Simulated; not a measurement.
# AlH4NOSi: inputs that go wrong

Aim: try 3 inputs for AlH4NOSi as typed, read how each ends, and find what has to change.

Computed with an electronic-structure code, Gaussian basis. Level: the settings change from run to run.

## 1. The relaxed structure

The structure was relaxed beforehand with PBE0-D4 in a triple-zeta def2 set.

SMILES `O[SiH]1[NH][AlH]1`, 8 atoms, charge 0, spin multiplicity 1.

Atoms are counted from 1 here; the program's logs count them from 0.

Bond lengths: O1–Si2 1.653 Å, O1–H5 0.959 Å, Si2–N3 1.738 Å, Si2–Al4 2.297 Å, Si2–H6 1.496 Å, N3–Al4 1.789 Å, N3–H7 1.011 Å, Al4–H8 1.582 Å. Angles: Si2–O1–H5 115.8°, O1–Si2–N3 115.8°, O1–Si2–Al4 125.4°, O1–Si2–H6 105.1°, N3–Si2–Al4 50.3°, N3–Si2–H6 116.0°, Al4–Si2–H6 129.0°, Si2–N3–Al4 81.3°, Si2–N3–H7 131.5°, Al4–N3–H7 147.3°, Si2–Al4–N3 48.4°, Si2–Al4–H8 176.7°, N3–Al4–H8 134.1°.

## 2. Try 1

in.yaml

```yaml
crystal:
  periodic: [false, false, false]
  atoms:
    - {symbol: O, position_ang: [-2.669763, -0.018167, 2.587468]}
    - {symbol: Si, position_ang: [-1.189837, -0.545567, -0.113256]}
    - {symbol: N, position_ang: [1.353544, 1.430901, -0.756521]}
    - {symbol: Al, position_ang: [3.024939, -1.499372, -0.528307]}
    - {symbol: H, position_ang: [-4.475476, 0.087613, 2.490371]}
    - {symbol: H, position_ang: [-3.230850, -0.613343, -2.068035]}
    - {symbol: H, position_ang: [1.450699, 3.318333, -1.030968]}
    - {symbol: H, position_ang: [5.910598, -2.268113, -0.686198]}
basis:
  gaussian: {orbitals: def2-TZVPP}
hamiltonian: {xc: {name: B97}}
output: {forces: true}
```

Command:

```sh
> dft run in.yaml --threads 2 --pin off --events-out ev --progress --plain --max-ram 4352MiB
```

Standard output, shortened:

```text
Functional definition: B97
  name "B97"
  cite "Becke, J. Chem. Phys. 107, 8554 (1997) doi:10.1063/1.475007"
[...]
      + integral(e_c_pw_opposite_spin*poly(b97_u_opposite, cos0, cos1, cos2))
1121 factors; their error is unknown
[...]
mean field -18050.90658109 eV, -663.3585815112 hartree, gradient 1.4e-5 eV, S^2 0.000000; 10 other end points of the search recorded, 0 dependent functions left out
[...]
reference -18050.90662066 eV, -663.3585829653 hartree; 23, 23 occupied and 179, 179 virtual orbitals, 1121 factors
Total energy: -18050.90662066 eV, -663.3585829653 hartree
Atom 0 at    -2.669763    -0.018167     2.587468 Å, force    -3.266374    -0.036195    -1.654679 eV/Å
Atom 1 at    -1.189837    -0.545567    -0.113256 Å, force    -1.769972     0.790177     0.150625 eV/Å
Atom 2 at     1.353544     1.430901    -0.756521 Å, force    -0.200289     2.675823    -0.143730 eV/Å
Atom 3 at     3.024939    -1.499372    -0.528307 Å, force     0.924128     0.163871    -0.205069 eV/Å
Atom 4 at    -4.475476     0.087613     2.490371 Å, force     4.314688    -0.278862     0.025367 eV/Å
Atom 5 at    -3.230850    -0.613343    -2.068035 Å, force     1.401404     0.056552     1.299826 eV/Å
Atom 6 at     1.450699     3.318333    -1.030968 Å, force    -0.210144    -3.692518     0.433755 eV/Å
Atom 7 at     5.910598    -2.268113    -0.686198 Å, force    -1.193442     0.321151     0.093905 eV/Å
Dipole moment:     0.595794    -0.478544    -0.615944 e Å
```

Wall time 32 s (2 threads of Arm Neoverse V2, shared host); peak memory 0.54 GiB.

Diagnosis: It ended without an error, which proves nothing about the input. The coordinates are in bohr but typed as ångström. The shortest distance is 1.81 Å (O1–H5), against 0.96 Å in the relaxed molecule. Its energy is no property of the relaxed molecule. To mend it, take the coordinates from the file in ångström.

## 3. Try 2

in.yaml

```yaml
crystal:
  periodic: [false, false, false]
  atoms:
    - {symbol: O, position_ang: [-3.108110, -0.021150, 3.012302]}
    - {symbol: Si, position_ang: [-1.385196, -0.635143, -0.131851]}
    - {symbol: N, position_ang: [1.575782, 1.665840, -0.880734]}
    - {symbol: Al, position_ang: [3.521602, -1.745552, -0.615050]}
    - {symbol: H, position_ang: [-5.210301, 0.101998, 2.899263]}
    - {symbol: H, position_ang: [-3.761321, -0.714048, -2.407584]}
    - {symbol: H, position_ang: [1.688888, 3.863168, -1.200242]}
    - {symbol: H, position_ang: [6.881056, -2.640513, -0.798864]}
basis:
  gaussian: {orbitals: def2-TZVPD, final_grid: {core_spheres: 20, valence_spheres: 16, degree: 47}, point_charges: [{charge: -1.00, position_ang: [7.857, -0.036, 0.704]}]}
hamiltonian: {xc: {name: r2SCAN50}, dispersion: d3bj}
scf: {lower_state_search: light}
output: {forces: true}
```

Launched as before.

Standard output, shortened:

```text
Warning: the engine holds no damping parameters fitted to this dispersion correction and functional, so the run takes those fitted to r2scan50 beside the three-body term, which d3bj leaves out (hamiltonian.dispersion, under Limitations)
Functional definition: r2SCAN50
  name "r2SCAN50"
  cite "Bursch, Neugebauer, Ehlert & Grimme, J. Chem. Phys. 156, 134105 (2022) doi:10.1063/5.0086040"
  cite "Furness, Kaplan, Ning, Perdew & Sun, J. Phys. Chem. Lett. 11, 8208 (2020) doi:10.1021/acs.jpclett.0c02405"
  cite "Furness, Kaplan, Ning, Perdew & Sun, J. Phys. Chem. Lett. 11, 9248 (2020) doi:10.1021/acs.jpclett.0c03077"
  parent r2scan
[...]
1227 factors; their error is unknown
[...]
mean field -18040.43934136 eV, -662.9739175460 hartree, gradient 6.5e-6 eV, S^2 0.000000; 6 other end points of the search recorded, 0 dependent functions left out
[...]
reference -18040.43935663 eV, -662.9739181071 hartree; 23, 23 occupied and 176, 176 virtual orbitals, 1227 factors
Total energy: -18040.49630072 eV, -662.9760107640 hartree
Atom 0 at    -3.108110    -0.021150     3.012302 Å, force    -2.787761    -0.002096    -1.104611 eV/Å
Atom 1 at    -1.385196    -0.635143    -0.131851 Å, force    -1.492878     0.345805    -0.076611 eV/Å
Atom 2 at     1.575782     1.665840    -0.880734 Å, force     0.012154     2.506739    -0.363319 eV/Å
Atom 3 at     3.521602    -1.745552    -0.615050 Å, force     1.018305     0.103527     0.028536 eV/Å
Atom 4 at    -5.210301     0.101998     2.899263 Å, force     3.459177    -0.223277     0.069054 eV/Å
Atom 5 at    -3.761321    -0.714048    -2.407584 Å, force     1.221061     0.031649     1.066088 eV/Å
Atom 6 at     1.688888     3.863168    -1.200242 Å, force    -0.151582    -2.904037     0.418010 eV/Å
Atom 7 at     6.881056    -2.640513    -0.798864 Å, force    -1.029836     0.227111     0.031436 eV/Å
Dipole moment:     3.387887    -0.615257    -1.421364 e Å
```

Wall time 48 s (2 threads of Arm Neoverse V2, shared host); peak memory 0.57 GiB.

**Diagnosis.** It ended without an error, which proves nothing about the input. The geometry is stretched to more than twice its size. The shortest distance is 2.11 Å (O1–H5), against 0.96 Å in the relaxed molecule. Its energy is no property of the relaxed molecule. Fix: use the relaxed coordinates, and remove the point charge.

## 4. Try 3

in.yaml

```yaml
crystal:
  periodic: [false, false, false]
  atoms:
    - {symbol: O, position_ang: [-1.412777, -0.009614, 1.369228]}
    - {symbol: Si, position_ang: [-0.629634, -0.288701, -0.059932]}
    - {symbol: N, position_ang: [0.716265, 0.757200, -0.400334]}
    - {symbol: Al, position_ang: [1.600728, -0.793433, -0.279568]}
    - {symbol: H, position_ang: [-2.368319, 0.046363, 1.317847]}
    - {symbol: H, position_ang: [-1.709691, -0.324567, -1.094356]}
    - {symbol: H, position_ang: [0.767676, 1.755986, -0.545565]}
    - {symbol: H, position_ang: [3.127753, -1.200233, -0.363120]}
basis:
  gaussian: {orbitals: def2-SVPD, point_charges: [{charge: 1.00, position_ang: [6.027, 0.724, 0.437]}]}
total_charge: -2
hamiltonian: {xc: {name: HF}}
correlation: {method: rpa}
```

Same command.

Standard output, shortened:

```text
Functional definition: HF
  name "HF"
  cite "Fock, Z. Phys. 61, 126 (1930) doi:10.1007/BF01340294"
  parent pbe
[...]
1173 factors; integrals over basis functions are off by at most 1.2e-3 eV
[...]
a density is far from that of the atoms, so the factors are made again for it
1257 factors; integrals over basis functions are off by at most 1.1e-3 eV
[...]
mean field -18023.03567389 eV, -662.3343445631 hartree, gradient 8.8e-6 eV, S^2 0.000000; 3 other end points of the search recorded, 0 dependent functions left out
12 core orbitals not correlated: weight in the atoms' cores, before any rotation towards them, 1.000 or more for the frozen orbitals, at most 0.000 for the correlated occupied ones
reference -18023.03567389 eV, -662.3343445631 hartree; 12, 12 occupied and 99, 99 virtual orbitals, 1257 factors
Total energy: -18040.16152839 eV, -662.9637081075 hartree
```

It took 6 s on 2 threads of Arm Neoverse V2, shared host.

Diagnosis: The run converged, but a converged run isn't a right one. The charge is far from anything that the molecule holds. It asks for charge -2; the species has 0. Its energy belongs to another ion. Fix: type the charge that the molecule really has, and remove the point charge.

## 5. How the tries ended

```tsv
try	level	ended	cause	time
1	B97/def2-TZVPP	converged	the coordinates are in bohr but typed as ångström	32 s
2	r2SCAN50/def2-TZVPD	converged	the geometry is stretched to more than twice its size	48 s
3	RPA/def2-SVPD	converged	the charge is far from anything that the molecule holds	6 s
```

**Reading.** 3 converged. The dangerous case is the input that converges on a wrong geometry, charge, spin, basis or grid: often only a look at the input shows it.
